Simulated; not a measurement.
# Si2Ni: field gradients as cell or settings change, part 2 of 2

More tests of how the quadrupolar parameters of Si2Ni respond to changes of cell, atoms or settings. The cell is a structure deposited in the COD. Its positions were relaxed in an earlier run. Planned: z stretched by -2 %, ions relaxed; z stretched by -1 %, ions relaxed; z stretched by +1 %, ions relaxed; z stretched by +2 %, ions relaxed.

DFT, PBE, plane-wave PAW, default files, scalar-relativistic, frozen cores.

## 4. Z stretched by +1 %, ions relaxed

File input.yaml:

```yaml
crystal:
  lattice:
    - [0.0, 2.703, 2.73003]
    - [2.703, 0.0, 2.73003]
    - [2.703, 2.703, 0.0]
  atoms:
    - { symbol: Si, position: [0.25, 0.25, 0.25] }
    - { symbol: Si, position: [0.75, 0.75, 0.75] }
    - { symbol: Ni, position: [0.0, 0.0, 0.0], spin: 1.5 }
magnetization:
  spin_polarized: true
kpoints:
  mp_grid: { grid: [15, 15, 15] }
scf:
  occupations: { method: fermi_dirac, width: 0.05 }
hamiltonian:
  xc: pbe
  pseudopotentials: { kind: paw, frozen_core: stored }
output:
  forces: true
  stress: true
  populations: true
  efg: { quadrupole_moments_barn: { Ni: 0.162 } }
relax:
  f_tol: 0.02
  max_steps: 60
```

Command:

```console
$ dft run input.yaml --threads 1 --pin off --max-ram 3072MiB --backend cpu --events-out ev --progress --plain --runs-dir out
```

Output, cut to the lines that bear on the results:

```text
Warning: output.stress: scf.convergence.dr2_threshold = 1e-7 eV (the SCF's general default) is looser than the 3e-10 eV advised for a printed stress (1e-10 eV for each atom of the cell: 3). What an SCF threshold leaves in a stress goes as its square root, and in the free energy as the [...]
Warning: RAYON_NUM_THREADS=1 ignored (pool sized by the plan → 1); use --threads N
[...]
Pseudopotentials: kind: paw
Pseudopotential: Si, paw, valence charge 4, recommended cutoff 420 eV (normal), Si.paw
Pseudopotential: Ni, paw, valence charge 18, recommended cutoff 420 eV (normal), Ni.paw
Functional definition: PBE
[...]
Crystal: 3 atoms, lattice volume = 39.892 Å³
Basis set: ecut = 420 eV, 757 PW (Γ), exchange–correlation on 54×54×54 points (8 copies of the dense FFT grid, shifted against one another)
Bands: 18, of which v1, the nominal top of the filled ones, is band 13 counted from 1 (12 counted from 0)
Symmetry: 16 space group operations
Space group: I4/mmm (ITA 139), of the structure as read, at distance tolerance 3.4e-5 Å
Magnetic group: BNS 139.531 (UNI 1191), of the structure as read, at distance tolerance 3.4e-5 Å
k-points: 288 of 3375
[...]
WARN: the starting moments were not kept: the SCF closed with an absolute magnetisation of 1.3e-6 μB, where they sum to 1.5 μB in size (1 site). That is at most 0.1 of that sum. Measured as dr2_m measures the in/out step, that magnetisation stands 1.6e-12 eV from none, at or under the [...]
  atom   2  Si V_zz =    +0.044865   η = 0.0000   by run symmetry: allowed
            electrostatic potential = -1363.708373 V   contact ρ = 12811.194346 e/Å³   contact ρ_s (e/Å³): all electrons -0.000004, valence -0.000004
  atom   3  Ni V_zz =    -0.019446   η = 0.0000   by run symmetry: allowed   C_q = -0.0762 MHz
            electrostatic potential = -3570.839102 V   contact ρ = 130412.515011 e/Å³   contact ρ_s (e/Å³): all electrons +0.000004, valence +0.000002
--- Band table (eV; the first three rows and the last of 576) ---
  k-point 0 ↑: bands = ["-91.4783", "-51.8743", "-51.8735", "-51.8735", "-0.6704", "7.9495", "7.9495", "7.9838", "9.6409", "9.6699", "12.7252", "14.7720", "14.7720", "14.8974", "15.3032", "15.4171", "15.4171", "17.5901"]
[...]
--- Relaxed structure (1 steps of the walk, 1 accepted, 0 SCFs on fresh bases) ---
  F+E_penalty+E_count = -7112.40518419 eV   max|allowed force component| = 3.701e-17 eV/Å
  atoms:
    - { symbol: Si, position: [0.25, 0.25, 0.2500000000000001] }
    - { symbol: Si, position: [0.7500000000000001, 0.7500000000000001, 0.7500000000000001] }
    - { symbol: Ni, position: [0.0, 0.0, 0.0] }
--- Löwdin populations: 3 sites ---
  site symbol       q [e]    m [muB]
     0     Si      4.0785    -0.0000
     1     Si      4.0785    -0.0000
     2     Ni     17.4801    -0.0000
  spilling = 0.013958 (of n_electrons = 26.000000)
```

Wall time 1.8 min (1 thread of Intel Xeon at 2.50GHz (Skylake/Cascade Lake), shared host); peak memory 0.7 GiB.

No atom moved: the forces were under the tolerance from the start.

The run ends with no gap over 0.1 eV on the mesh, largest force 0.000 eV/Å, pressure 1.7 GPa.

What changed since step 2 (V_zz in 10²¹ V/m²):

```tsv
site	atoms	V_zz, step 2	V_zz, step 4	η, step 2	η, step 4
Si	1, 2	-0.11	0.045	0.00	0.00
Ni	3	0.095	-0.019	0.00	0.00
```

## 5. Z stretched by +2 %, ions relaxed

Changes to input.yaml since step 4:

```diff
@@ -2,4 +2,4 @@
   lattice:
-    - [0.0, 2.703, 2.73003]
-    - [2.703, 0.0, 2.73003]
+    - [0.0, 2.703, 2.75706]
+    - [2.703, 0.0, 2.75706]
     - [2.703, 2.703, 0.0]
```

Command:

```console
$ dft run input.yaml --threads 1 --pin off --max-ram 3072MiB --backend cpu --events-out ev --progress --plain --runs-dir out
```

Output, cut to the lines that bear on the results:

```text
Warning: output.stress: scf.convergence.dr2_threshold = 1e-7 eV (the SCF's general default) is looser than the 3e-10 eV advised for a printed stress (1e-10 eV for each atom of the cell: 3). What an SCF threshold leaves in a stress goes as its square root, and in the free energy as the [...]
Warning: RAYON_NUM_THREADS=1 ignored (pool sized by the plan → 1); use --threads N
[...]
Pseudopotentials: kind: paw
Pseudopotential: Si, paw, valence charge 4, recommended cutoff 420 eV (normal), Si.paw
Pseudopotential: Ni, paw, valence charge 18, recommended cutoff 420 eV (normal), Ni.paw
Functional definition: PBE
[...]
Crystal: 3 atoms, lattice volume = 40.287 Å³
Basis set: ecut = 420 eV, 789 PW (Γ), exchange–correlation on 54×54×54 points (8 copies of the dense FFT grid, shifted against one another)
Bands: 18, of which v1, the nominal top of the filled ones, is band 13 counted from 1 (12 counted from 0)
Symmetry: 16 space group operations
Space group: I4/mmm (ITA 139), of the structure as read, at distance tolerance 3.4e-5 Å
Magnetic group: BNS 139.531 (UNI 1191), of the structure as read, at distance tolerance 3.4e-5 Å
k-points: 288 of 3375
[...]
WARN: the starting moments were not kept: the SCF closed with an absolute magnetisation of 2.2e-6 μB, where they sum to 1.5 μB in size (1 site). That is at most 0.1 of that sum. Measured as dr2_m measures the in/out step, that magnetisation stands 4.0e-12 eV from none, at or under the [...]
  atom   2  Si V_zz =    +0.082672   η = 0.0000   by run symmetry: allowed
            electrostatic potential = -1363.514362 V   contact ρ = 12811.381961 e/Å³   contact ρ_s (e/Å³): all electrons -0.000007, valence -0.000007
  atom   3  Ni V_zz =    -0.026684   η = 0.0000   by run symmetry: allowed   C_q = -0.1045 MHz
            electrostatic potential = -3570.684028 V   contact ρ = 130412.075833 e/Å³   contact ρ_s (e/Å³): all electrons +0.000005, valence +0.000002
--- Band table (eV; the first three rows and the last of 576) ---
  k-point 0 ↑: bands = ["-91.6059", "-52.0026", "-52.0001", "-52.0001", "-0.7498", "7.8321", "7.8321", "7.9004", "9.5099", "9.5674", "12.4799", "14.5475", "14.5475", "14.7954", "15.0667", "15.2992", "15.2992", "17.2034"]
[...]
--- Relaxed structure (1 steps of the walk, 1 accepted, 0 SCFs on fresh bases) ---
  F+E_penalty+E_count = -7112.40615054 eV   max|allowed force component| = 4.626e-18 eV/Å
  atoms:
    - { symbol: Si, position: [0.24999999999999997, 0.24999999999999997, 0.25] }
    - { symbol: Si, position: [0.75, 0.75, 0.75] }
    - { symbol: Ni, position: [0.0, 0.0, 0.0] }
--- Löwdin populations: 3 sites ---
  site symbol       q [e]    m [muB]
     0     Si      4.0804    -0.0000
     1     Si      4.0804    -0.0000
     2     Ni     17.4791    -0.0000
  spilling = 0.013847 (of n_electrons = 26.000000)
```

Run time: 1.8 min. Hardware: 1 thread of Intel Xeon at 2.50GHz (Skylake/Cascade Lake), shared host; peak memory 0.7 GiB.

No atom moved: the forces were under the tolerance from the start.

The run ends with no gap over 0.1 eV on the mesh, largest force 0.000 eV/Å, pressure 0.2 GPa.

What changed since step 2 (V_zz in 10²¹ V/m²):

```tsv
site	atoms	V_zz, step 2	V_zz, step 5	η, step 2	η, step 5
Si	1, 2	-0.11	0.083	0.00	0.00
Ni	3	0.095	-0.027	0.00	0.00
```

## 6. Results

The summary covers parts 1 to 2.

| quantity | value |
| --- | --- |
| state (step 1) | no gap over 0.1 eV on the mesh, largest force 0.000 eV/Å, pressure 3.4 GPa |
| V_zz by site, step 1 (10²¹ V/m²) | all zero by symmetry |
| contact density, step 1 (a₀⁻³) | Si 1898.4, Ni 19325.2 |

**Reading.** All gradients vanish by symmetry in step 1. The start moments die out, and the run ends without spin.
